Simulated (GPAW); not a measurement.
Crystal: Al3Au.

```
CELL_PARAMETERS angstrom
-2.02533 2.02533 4.05660
2.02533 -2.02533 4.05660
2.02533 2.02533 -4.05660
ATOMIC_POSITIONS crystal
Au 0.00000 0.00000 0.00000
Al 0.50000 0.50000 0.00000
Al 0.25000 0.75000 0.50000
Al 0.75000 0.25000 0.50000
```

The cell comes from a database or a generator and needn't be the stable form of this composition.

```yaml
Program: GPAW 26.7.0
Task: relaxation of cell and atoms
Functional: PBEsol
Potentials_or_basis: PAW data sets generated in the run's folder for this functional
Cutoff: 600 eV
Basis: pw
k_mesh: 6 × 6 × 6
Occupations: fermi-dirac, width 0.05 eV
Spin: no spin polarisation
```

At the start: pressure -2.3 GPa; volume 16.64 Å³/atom.

Problem. How do energy, volume and symmetry change on relaxing?

Solution. Over 8 steps the energy falls by 3.6 meV/atom and the volume is 16.27 Å³/atom (-2.2 %); space group I4/mmm (No. 139, to 0.05 Å).

Step by step:
```
step  energy change (eV)  largest force (eV/Å)  pressure (GPa)  volume (Å³)
   1              0.0000                0.0000           -2.28        66.56
   2             -0.0024                0.0000           -2.04        66.39
   3             -0.0128                0.0000            0.16        64.92
   4             -0.0128                0.0000            0.06        64.98
   5             -0.0131                0.0000           -0.07        65.06
   6             -0.0137                0.0000           -0.21        65.15
   7             -0.0143                0.0000           -0.20        65.14
   8             -0.0146                0.0000           -0.08        65.07
```

Final structure:
```
Au Al
1.0
    -2.00269    2.00269    4.05586
     2.00269   -2.00269    4.05586
     2.00269    2.00269   -4.05586
Au Al
1 3
Direct
  0.00000 0.00000 0.00000
  0.50000 0.50000 0.00000
  0.25000 0.75000 0.50000
  0.75000 0.25000 0.50000
```

Caveat: the k mesh is coarse (spacing up to 0.37 Å⁻¹), so the values aren't converged; with this Au data set, volumes or pressures lay over 1.5 % or 2 GPa off other programs in two to four cells of ten; the real-space grid changes only in steps as the cell moves.

The PBEsol cell relaxation behind this (4 atoms in its input) took 4.4 min of wall time on one thread of Arm Neoverse V1. The host was shared, so the time is rough.
